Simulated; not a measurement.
# HgF2: the cell at several levels of theory

It is relaxed with PBE-D3(BJ), r2SCAN+rVV10 and PBE-D4.

Program: an electronic-structure code. PAW datasets, plane waves, zero pressure. No spin polarisation and no zero-point or thermal motion.

**1. The system as given**

Space group Fm-3m (No. 225), cubic; a = 5.556 Å in the conventional setting, 14.30 Å³ an atom. Near Hg stand 8 F at 2.41 Å; near F stand 4 Hg at 2.41 Å.

Structure file:

```cif
data_structure
_symmetry_space_group_name_H-M 'Fm-3m'
_symmetry_Int_Tables_number 225
_cell_length_a 5.5564
_cell_length_b 5.5564
_cell_length_c 5.5564
_cell_angle_alpha 90.000
_cell_angle_beta 90.000
_cell_angle_gamma 90.000
_cell_volume 171.54
loop_
_atom_site_label
_atom_site_type_symbol
_atom_site_symmetry_multiplicity
_atom_site_Wyckoff_symbol
_atom_site_fract_x
_atom_site_fract_y
_atom_site_fract_z
_atom_site_occupancy
Hg1 Hg 4 a 0.00000 0.00000 0.00000 1
F1 F 8 c 0.25000 0.25000 0.75000 1
```

**2. Relaxing with PBE-D3(BJ)**

input.yaml

```yaml
crystal:
  lattice:
    - [0.0, 2.778180922, 2.778180922]
    - [2.778180922, 0.0, 2.778180922]
    - [2.778180922, 2.778180922, 0.0]
  atoms:
    - { symbol: Hg, position: [0.0, 0.0, 0.0] }
    - { symbol: F, position: [0.75, 0.75, 0.75] }
    - { symbol: F, position: [0.25, 0.25, 0.25] }
kpoints:
  mp_grid: { grid: [8, 8, 8] }
hamiltonian:
  xc: pbe
  dispersion: d3bj
scf:
  occupations: { method: fermi_dirac, width: 0.02 }
relax:
  f_tol: 0.005
  cell: {}
```

Started as:

```bash
dft run input.yaml --threads 2 --pin off --max-ram 29491MiB --backend cpu --events-out ev --progress --plain --runs-dir out
```

Standard output:

```text
Engine: dft, x86_64-unknown-linux-gnu
Pseudopotentials: kind: paw
Pseudopotential: Hg, paw, valence charge 20, recommended cutoff 420 eV (normal), Hg.paw
Pseudopotential: F, paw, valence charge 7, recommended cutoff 420 eV (normal), F.paw
Functional definition: PBE
  parameter kappa = 0.804
  parameter beta = 0.06672455060314922
  exchange = pbe_x(kappa = kappa, mu = beta*pi^2/3)
  correlation = pbe_c(beta = beta)
Crystal: 3 atoms, lattice volume = 42.886 Å³
Basis set: ecut = 420 eV, 869 PW (Γ), exchange–correlation on 54×54×54 points (8 copies of the dense FFT grid, shifted against one another)
Bands: 21, of which v1, the nominal top of the filled ones, is band 17 counted from 1 (16 counted from 0)
Symmetry: 48 space group operations
Space group: Fm-3m (ITA 225), of the structure as read, at distance tolerance 3.5e-5 Å
k-points: 29 of 512
Non-local potential: Hg, projectors of the file, l = 0: 3, l = 1: 2, l = 2: 2, l = 3: 1
Non-local potential: F, projectors of the file, l = 0: 2, l = 1: 2, l = 2: 1
PAW form: soft (Blöchl's): semilocal exchange-correlation on the pseudo side does not see the compensation charge
PAW one-centre angular grid: Hg, 590 points (default); XC on 64 Gauss nodes
PAW one-centre angular grid: F, 110 points (default); XC on 64 Gauss nodes
Initial density: superposition of atomic densities (neutral atoms: chi_scale 0, normalization atom), corrected by the library's trained network
Initial wavefunctions: pseudopotential atomic-orbital guess
Functional: x = pbe(κ = 0.804, μ = 0.2195149727645171), c = pbe(β = 0.06672455060314922)
SCF iter   1: F=—  HF=-15429.278650 eV  |F-HF|=—  |Δ(HF+E_count)|=         —  Δρ=6.86e-4  dr2=5.48e-5  ethr=1.77e-3  ⟨swp⟩=5.1  Hψ=2576  notcnv=0
preconditioner: auto → none  [insulator: Δε(μ)=0.941 eV  Ē_g=14.948 eV  σ=0.020 eV  W_gap=1.00  n_scr=14 (ndim 8)  ℏωp=28.9 eV  f_vac=0.144  D(μ)=0.00/eV (n_scr^D=0)  ε∞_Penn≈4.7]
SCF iter   2: F=—  HF=-15429.280255 eV  |F-HF|=—  |Δ(HF+E_count)|=   1.61e-3  Δρ=5.41e-4  dr2=6.35e-5  ethr=1.61e-7  ⟨swp⟩=3.0  Hψ=1649  notcnv=0
SCF iter   3: F=—  HF=-15429.280299 eV  |F-HF|=—  |Δ(HF+E_count)|=   4.34e-5  Δρ=2.23e-4  dr2=2.78e-6  ethr=1.61e-7  ⟨swp⟩=2.1  Hψ=924  notcnv=0
SCF iter   4: F=—  HF=-15429.280372 eV  |F-HF|=—  |Δ(HF+E_count)|=   7.34e-5  Δρ=6.58e-5  dr2=8.65e-7  ethr=8.19e-9  ⟨swp⟩=2.0  Hψ=986  notcnv=0
iter 5 did not close the SCF: its close was put off for the readings that it lacked (scf_convergence_deferred on its scf_iter line)
SCF iter   5: F=-15429.280375 eV  HF=-15429.280375 eV  |F-HF|=4.78e-8  |Δ(HF+E_count)|=   3.03e-6  Δρ=1.44e-5  dr2=7.18e-8  ethr=2.54e-9  ⟨swp⟩=2.0  Hψ=928  notcnv=0
SCF iter   6: F=-15429.280375 eV  HF=-15429.280375 eV  |F-HF|=2.12e-9  |Δ(HF+E_count)|=   5.47e-9  Δρ=3.00e-6  dr2=3.13e-9  ethr=2.11e-10  ⟨swp⟩=2.1  Hψ=2138  notcnv=0
SCF 1 converged in 6 iterations: F = -15429.280375 eV  dr2 = 3.13e-9
relax step   1: F+E_penalty+E_count = -15429.28037525 eV  Δ(F+E_penalty+E_count) = +0.000e0 eV  max|allowed force component| = 4.626e-18 eV/Å  Δτ_max = 0.0000 Å  P = +2.688 GPa  Ω = 42.886 Å³  (6 SCF iters, dr2 threshold 1.00e-7 eV, accepted)
Crystal: 3 atoms, lattice volume = 44.269 Å³
Basis set: ecut = 420 eV, 893 PW (Γ), exchange–correlation on 54×54×54 points (8 copies of the dense FFT grid, shifted against one another)
Initial density: handed on by an earlier stage of this run
Initial wavefunctions: those handed on with the density
iter 1 solved again at ethr=2.43e-5 eV; its pass at ethr=3.10e-3 eV (dr2=8.27e-3 eV) is discarded
SCF iter   1: F=—  HF=-15429.287086 eV  |F-HF|=—  |Δ(HF+E_count)|=         —  Δρ=3.51e-3  dr2=8.36e-3  ethr=2.43e-5  ⟨swp⟩=1.1  Hψ=3179  notcnv=0
preconditioner: auto → none  [insulator: Δε(μ)=0.941 eV  Ē_g=14.708 eV  σ=0.020 eV  W_gap=1.00  n_scr=14 (ndim 8)  ℏωp=28.5 eV  f_vac=0.154  D(μ)=0.00/eV (n_scr^D=0)  ε∞_Penn≈4.7]
SCF iter   2: F=—  HF=-15429.284759 eV  |F-HF|=—  |Δ(HF+E_count)|=   2.33e-3  Δρ=3.41e-3  dr2=2.71e-3  ethr=2.43e-5  ⟨swp⟩=3.0  Hψ=1078  notcnv=0
SCF iter   3: F=—  HF=-15429.284087 eV  |F-HF|=—  |Δ(HF+E_count)|=   6.73e-4  Δρ=8.83e-4  dr2=2.19e-4  ethr=7.96e-6  ⟨swp⟩=2.0  Hψ=1077  notcnv=0
SCF iter   4: F=—  HF=-15429.283888 eV  |F-HF|=—  |Δ(HF+E_count)|=   1.99e-4  Δρ=2.85e-4  dr2=1.79e-5  ethr=6.45e-7  ⟨swp⟩=1.5  Hψ=960  notcnv=0
SCF iter   5: F=—  HF=-15429.283885 eV  |F-HF|=—  |Δ(HF+E_count)|=   2.71e-6  Δρ=4.50e-5  dr2=3.84e-7  ethr=5.26e-8  ⟨swp⟩=2.2  Hψ=973  notcnv=0
SCF iter   6: F=-15429.283886 eV  HF=-15429.283886 eV  |F-HF|=8.39e-10  |Δ(HF+E_count)|=   3.34e-7  Δρ=2.45e-6  dr2=1.09e-9  ethr=8.82e-10  ⟨swp⟩=3.9  Hψ=1825  notcnv=0
SCF 2 converged in 6 iterations: F = -15429.283886 eV  dr2 = 1.09e-9
relax step   2: F+E_penalty+E_count = -15429.28388561 eV  Δ(F+E_penalty+E_count) = -3.510e-3 eV  max|allowed force component| = 3.161e-17 eV/Å  Δτ_max = 0.0000 Å  P = -0.638 GPa  Ω = 44.269 Å³  energy of the carried Pulay correction = -4.964e-3 eV  (6 SCF iters, dr2 threshold 3.00e-7 eV, accepted)
Crystal: 3 atoms, lattice volume = 43.997 Å³
iter 1 solved again at ethr=1.26e-6 eV; its pass at ethr=3.10e-3 eV (dr2=4.29e-4 eV) is discarded
SCF iter   1: F=—  HF=-15429.285650 eV  |F-HF|=—  |Δ(HF+E_count)|=         —  Δρ=6.80e-4  dr2=3.07e-4  ethr=1.26e-6  ⟨swp⟩=2.1  Hψ=2956  notcnv=0
preconditioner: auto → none  [insulator: Δε(μ)=0.936 eV  Ē_g=14.758 eV  σ=0.020 eV  W_gap=1.00  n_scr=14 (ndim 8)  ℏωp=28.5 eV  f_vac=0.145  D(μ)=0.00/eV (n_scr^D=0)  ε∞_Penn≈4.7]
SCF iter   2: F=—  HF=-15429.285570 eV  |F-HF|=—  |Δ(HF+E_count)|=   8.00e-5  Δρ=6.57e-4  dr2=9.91e-5  ethr=9.03e-7  ⟨swp⟩=2.0  Hψ=912  notcnv=0
SCF iter   3: F=—  HF=-15429.285418 eV  |F-HF|=—  |Δ(HF+E_count)|=   1.52e-4  Δρ=1.71e-4  dr2=8.09e-6  ethr=2.92e-7  ⟨swp⟩=2.0  Hψ=972  notcnv=0
SCF iter   4: F=—  HF=-15429.285416 eV  |F-HF|=—  |Δ(HF+E_count)|=   2.55e-6  Δρ=5.52e-5  dr2=6.46e-7  ethr=2.38e-8  ⟨swp⟩=1.8  Hψ=954  notcnv=0
SCF iter   5: F=-15429.285415 eV  HF=-15429.285415 eV  |F-HF|=8.88e-9  |Δ(HF+E_count)|=   1.10e-7  Δρ=8.47e-6  dr2=1.40e-8  ethr=8.82e-10  ⟨swp⟩=4.0  Hψ=2015  notcnv=0
SCF 3 converged in 5 iterations: F = -15429.285415 eV  dr2 = 1.40e-8
relax step   3: F+E_penalty+E_count = -15429.28541545 eV  Δ(F+E_penalty+E_count) = -1.530e-3 eV  max|allowed force component| = 1.503e-17 eV/Å  Δτ_max = 0.0000 Å  P = -0.024 GPa  Ω = 43.997 Å³  energy of the carried Pulay correction = -3.999e-3 eV  (5 SCF iters, dr2 threshold 3.00e-7 eV, accepted)
Initial wavefunctions: pseudopotential atomic-orbital guess (no wavefunctions were taken with the density)
iter 1 solved again at ethr=9.67e-8 eV; its pass at ethr=3.10e-3 eV (dr2=3.29e-5 eV) is discarded
SCF iter   1: F=—  HF=-15429.289597 eV  |F-HF|=—  |Δ(HF+E_count)|=         —  Δρ=3.55e-4  dr2=6.16e-6  ethr=9.67e-8  ⟨swp⟩=3.0  Hψ=4258  notcnv=0
preconditioner: auto → none  [insulator: Δε(μ)=0.936 eV  Ē_g=14.756 eV  σ=0.020 eV  W_gap=1.00  n_scr=14 (ndim 8)  ℏωp=28.5 eV  f_vac=0.145  D(μ)=0.00/eV (n_scr^D=0)  ε∞_Penn≈4.7]
SCF iter   2: F=—  HF=-15429.289846 eV  |F-HF|=—  |Δ(HF+E_count)|=   2.49e-4  Δρ=1.65e-4  dr2=3.06e-6  ethr=1.81e-8  ⟨swp⟩=2.0  Hψ=1054  notcnv=0
SCF iter   3: F=—  HF=-15429.289955 eV  |F-HF|=—  |Δ(HF+E_count)|=   1.09e-4  Δρ=9.61e-5  dr2=6.82e-7  ethr=8.99e-9  ⟨swp⟩=2.1  Hψ=917  notcnv=0
SCF iter   4: F=—  HF=-15429.290009 eV  |F-HF|=—  |Δ(HF+E_count)|=   5.42e-5  Δρ=8.74e-6  dr2=7.16e-9  ethr=2.01e-9  ⟨swp⟩=2.0  Hψ=986  notcnv=0
SCF iter   5: F=—  HF=-15429.290009 eV  |F-HF|=—  |Δ(HF+E_count)|=   4.20e-7  Δρ=2.04e-6  dr2=5.58e-10  ethr=2.11e-11  ⟨swp⟩=2.5  Hψ=1101  notcnv=0
SCF iter   6: F=-15429.290009 eV  HF=-15429.290009 eV  |F-HF|=1.75e-10  |Δ(HF+E_count)|=   1.39e-8  Δρ=2.26e-7  dr2=1.53e-11  ethr=1.00e-12  ⟨swp⟩=4.0  Hψ=2943  notcnv=0
SCF 4 converged in 6 iterations: F = -15429.290009 eV  dr2 = 1.53e-11
relax step   4: F+E_penalty+E_count = -15429.29000923 eV  Δ(F+E_penalty+E_count) = -4.594e-3 eV  max|allowed force component| = 2.120e-17 eV/Å  Δτ_max = 0.0000 Å  P = +0.179 GPa  Ω = 43.997 Å³  stress off target by 1.79e-1 GPa  SCF on the basis re-selected at this cell (its energy is not comparable with the rows above)  (6 SCF iters)
basis re-selected at this cell: Δ(F+E_penalty+E_count) = -4.594e-3 eV, ΔP = +0.202 GPa vs the last step (what re-selecting the basis moved, of the pressure what is left beyond the Pulay correction that the steps carried, after the strain that the cell walked since its last selection, with what the two solves' SCF thresholds leave and, on support functions, any second-order correction that the steps lacked; it is no measure of the basis error at this ecutwfc). This SCF's stress stands 1.79e-1 GPa from its target on what of the cell is left free (relax.cell.stress_tol is 5.00e-2 GPa) and its largest allowed force component is 2.12e-17 eV/Å (relax.f_tol is 5.00e-3 eV/Å): not within both, so this SCF does not close the relaxation
Crystal: 3 atoms, lattice volume = 44.075 Å³
iter 1 solved again at ethr=1.05e-7 eV; its pass at ethr=3.10e-3 eV (dr2=3.58e-5 eV) is discarded
SCF iter   1: F=—  HF=-15429.289911 eV  |F-HF|=—  |Δ(HF+E_count)|=         —  Δρ=2.00e-4  dr2=2.66e-5  ethr=1.05e-7  ⟨swp⟩=2.2  Hψ=2875  notcnv=0
preconditioner: auto → none  [insulator: Δε(μ)=0.937 eV  Ē_g=14.743 eV  σ=0.020 eV  W_gap=1.00  n_scr=14 (ndim 8)  ℏωp=28.5 eV  f_vac=0.149  D(μ)=0.00/eV (n_scr^D=0)  ε∞_Penn≈4.7]
SCF iter   2: F=—  HF=-15429.289775 eV  |F-HF|=—  |Δ(HF+E_count)|=   1.36e-4  Δρ=1.99e-4  dr2=9.27e-6  ethr=7.81e-8  ⟨swp⟩=2.1  Hψ=923  notcnv=0
SCF iter   3: F=—  HF=-15429.289773 eV  |F-HF|=—  |Δ(HF+E_count)|=   2.31e-6  Δρ=4.98e-5  dr2=6.60e-7  ethr=2.73e-8  ⟨swp⟩=2.0  Hψ=971  notcnv=0
SCF iter   4: F=-15429.289773 eV  HF=-15429.289773 eV  |F-HF|=1.36e-8  |Δ(HF+E_count)|=   2.05e-7  Δρ=1.51e-5  dr2=4.80e-8  ethr=2.35e-10  ⟨swp⟩=2.6  Hψ=2267  notcnv=0
SCF 5 converged in 4 iterations: F = -15429.289773 eV  dr2 = 4.80e-8
relax step   5: F+E_penalty+E_count = -15429.28977263 eV  Δ(F+E_penalty+E_count) = +2.366e-4 eV  max|allowed force component| = 2.352e-17 eV/Å  Δτ_max = 0.0000 Å  P = +0.010 GPa  Ω = 44.075 Å³  energy of the carried Pulay correction = -2.827e-4 eV  (4 SCF iters, dr2 threshold 7.99e-8 eV, accepted)
iter 1 solved again at ethr=5.01e-8 eV; its pass at ethr=3.10e-3 eV (dr2=1.70e-5 eV) is discarded
SCF iter   1: F=—  HF=-15429.289890 eV  |F-HF|=—  |Δ(HF+E_count)|=         —  Δρ=1.35e-5  dr2=4.11e-8  ethr=5.01e-8  ⟨swp⟩=3.0  Hψ=4296  notcnv=0
preconditioner: auto → none  [insulator: Δε(μ)=0.936 eV  Ē_g=14.744 eV  σ=0.020 eV  W_gap=1.00  n_scr=14 (ndim 8)  ℏωp=28.5 eV  f_vac=0.149  D(μ)=0.00/eV (n_scr^D=0)  ε∞_Penn≈4.7]
SCF iter   2: F=—  HF=-15429.289773 eV  |F-HF|=—  |Δ(HF+E_count)|=   1.18e-4  Δρ=9.25e-6  dr2=1.70e-8  ethr=1.21e-10  ⟨swp⟩=2.0  Hψ=1074  notcnv=0
SCF iter   3: F=—  HF=-15429.289773 eV  |F-HF|=—  |Δ(HF+E_count)|=   5.30e-9  Δρ=6.64e-6  dr2=1.20e-8  ethr=4.99e-11  ⟨swp⟩=2.0  Hψ=986  notcnv=0
SCF iter   4: F=—  HF=-15429.289773 eV  |F-HF|=—  |Δ(HF+E_count)|=   2.36e-9  Δρ=1.02e-6  dr2=1.63e-10  ethr=3.52e-11  ⟨swp⟩=2.2  Hψ=792  notcnv=0
SCF iter   5: F=-15429.289773 eV  HF=-15429.289773 eV  |F-HF|=3.64e-12  |Δ(HF+E_count)|=  8.73e-11  Δρ=1.77e-7  dr2=1.13e-11  ethr=1.00e-12  ⟨swp⟩=5.8  Hψ=2643  notcnv=0
SCF 6 converged in 5 iterations: F = -15429.289773 eV  dr2 = 1.13e-11
relax step   6: F+E_penalty+E_count = -15429.28977264 eV  Δ(F+E_penalty+E_count) = -8.480e-9 eV  max|allowed force component| = 2.660e-17 eV/Å  Δτ_max = 0.0000 Å  P = +0.014 GPa  Ω = 44.075 Å³  stress off target by 1.38e-2 GPa  SCF on the basis re-selected at this cell (its energy is not comparable with the rows above)  (5 SCF iters)
basis re-selected at this cell: Δ(F+E_penalty+E_count) = -8.480e-9 eV, ΔP = +0.004 GPa vs the last step (what re-selecting the basis moved, of the pressure what is left beyond the Pulay correction that the steps carried, after the strain that the cell walked since its last selection, with what the two solves' SCF thresholds leave and, on support functions, any second-order correction that the steps lacked; it is no measure of the basis error at this ecutwfc). This SCF's stress stands 1.38e-2 GPa from its target on what of the cell is left free (relax.cell.stress_tol is 5.00e-2 GPa) and its largest allowed force component is 2.66e-17 eV/Å (relax.f_tol is 5.00e-3 eV/Å): within both
SCF converged after 5 iterations
Free energy (F): -15429.289773 eV
Harris-Foulkes:  -15429.289773 eV  (|F-HF|=3.64e-12)
Internal energy: -15429.289773 eV  (E = F + TS)
E sigma→0 (E₀):  -15429.289773 eV
Fermi energy:    6.806640 eV
--- Per-component energies (eV) ---
  E_band       = -502.527025
  E_kinetic    = 1011.928604
  E_local      = -3890.222787  (includes V_loc(G=0)·N_el)
  E_nonlocal   = 224.466210
  E_hartree    = 1592.677349
  E_xc         = -376.663107
  E_vxc        = -462.394961  (∫ρ·V_xc dr)
  E_paw        = -10345.502882  (= ΣΔE_a)
  E_vpaw       = -571.663679  (= ΣTr[D̂ρ^β])
  E_aug_tail   = 0.004787  (compensation charges beyond the density's cutoff)
  E_ewald      = -3645.496158
  E_disp       = -0.481789  (pairwise vdW)
  E_smearing   = -0.000000  (= −TS)
  E_closure    = -0.000000  (closes the sum)
  Σ components = -15429.289773   (vs F -15429.289773, Δ=0.00e0)
--- Forces (eV/Å), atoms counted from 1 ---
  atom   1  Hg    -0.00000000     0.00000000     0.00000000
  atom   2  F      0.00000000    -0.00000000     0.00000000
  atom   3  F      0.00000000     0.00000000    -0.00000000
  max |Σ_I F_I| component: 4.63e-18 eV/Å
--- Stress (GPa, compression-positive) ---
        0.013758      -0.000000      -0.000000
       -0.000000       0.013758      -0.000000
       -0.000000      -0.000000       0.013758
  P = ⅓ Tr σ = 0.0138 GPa (0.138 kbar)
--- Relaxed structure (4 steps of the walk, 4 accepted, 2 SCFs on fresh bases) ---
  F+E_penalty+E_count = -15429.28977264 eV   max|allowed force component| = 2.660e-17 eV/Å   (the final SCF, on the basis selected at the relaxed cell)
  cell:  # Å, volume = 44.0753 Å³
    - [-3.885221175082888e-34, 2.8036375098579196, 2.8036375098579196]
    - [2.8036375098579196, 2.866146768503769e-34, 2.8036375098579196]
    - [2.8036375098579196, 2.8036375098579196, -8.279979553455331e-34]
  atoms:
    - { symbol: Hg, position: [-5.254167398513404e-35, -1.2403896979453995e-35, 4.4718718946545725e-35] }
    - { symbol: F, position: [0.75, 0.75, 0.75] }
    - { symbol: F, position: [0.24999999999999997, 0.24999999999999997, 0.24999999999999997] }
```

Wall time 4.2 s (2 threads of AMD EPYC 7R13 (Zen 3), shared host); peak memory 0.46 GiB.

Ionic steps:

```
step  energy change (meV/atom)  largest force (eV/Å)  pressure (GPa)  volume (Å³/atom)
   1                       0.0                0.0000            2.69            14.295
   2                      -1.2                0.0000           -0.64            14.756
   3                      -1.7                0.0000           -0.02            14.666
   4                      -3.2                0.0000            0.18            14.666
   5                      -3.1                0.0000            0.01            14.692
   6                      -3.1                0.0000            0.01            14.692
```

Step 4 solves the same cell on a plane-wave basis chosen anew, so the energy can jump there without a move.

The table lists every geometry solved, with passes on a fresh basis, whose energies don't compare exactly with the rows above.

```
                       before   after   change
                a (Å)   5.556   5.607  +0.92 %
     volume (Å³/atom)  14.295  14.692  +2.77 %
shortest distance (Å)   2.406   2.428  +0.92 %
          space group   Fm-3m   Fm-3m     same
```

[end of part 1 of 2]
